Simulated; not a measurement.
## IrRu under changes of volume

One of the cells (13.924 Å³/atom); the others are scaled copies at fixed shape and fractional positions:

```
CELL_PARAMETERS angstrom
2.72491 0.00000 0.00000
-1.36246 2.35984 0.00000
0.00000 0.00000 4.33070
ATOMIC_POSITIONS crystal
Ir 0.00000 0.00000 0.50000
Ru 0.66667 0.33333 0.00000
```

The cell comes from a database or a generator and needn't be the stable form of this composition.

| Property | Result |
| --- | --- |
| Program | unnamed code |
| Functional | r2SCAN |
| Potentials or basis | built-in PAW |
| Cutoff | 500 eV (not typed: the program's choice for these potentials) |
| k mesh | 11 × 11 × 6 |
| Occupations | fermi-dirac, width 0.05 eV |
| Spin | no spin polarisation |

| volume (Å³/atom) | energy over the lowest point (meV/atom) | pressure (GPa) |
| --- | --- | --- |
| 13.089 | 51.50 | 23.3 |
| 13.367 | 19.45 | 13.9 |
| 13.645 | 2.87 | 5.5 |
| 13.924 | 0.00 | -1.9 |
| 14.202 | ? | ? |
| 14.481 | 29.43 | -14.4 |
| 14.759 | 59.10 | -19.5 |

**Question.** What does the run at 14.202 Å³/atom give?

**Answer.** Energy over the lowest point 9.32 meV/atom; pressure -8.5 GPa.

Worked out: A Birch-Murnaghan fit of order 3 (a polynomial in V^(-2/3)) to the other rows has its minimum at 13.85 Å³/atom with B0 = V·E''(V) = 360 GPa and B' = 5.0 at fixed shape and positions, which overstates the stiffness. It gives 9.28 meV/atom at 14.202 Å³/atom, against the run's 9.32, and -dE/dV = -8.6 GPa, against -8.5.

Energies are extrapolated to zero smearing.

Caveats: the PAW data sets come from PBE, with cores solved anew for the run's functional, which leaves a small shift of forces and pressure.

Cost: 7 timed runs behind this (r2SCAN single point; inputs of 2 atoms) took 3.2 to 4.2 s of wall time each (median 3.4 s), on 2 threads of Arm Neoverse V2. Launch command: `dft run input.yaml --threads 2 --pin off --max-ram 5632MiB --backend cpu --events-out ev --progress --plain --runs-dir out`. The hosts were shared, so the times are rough. The program was a development build.
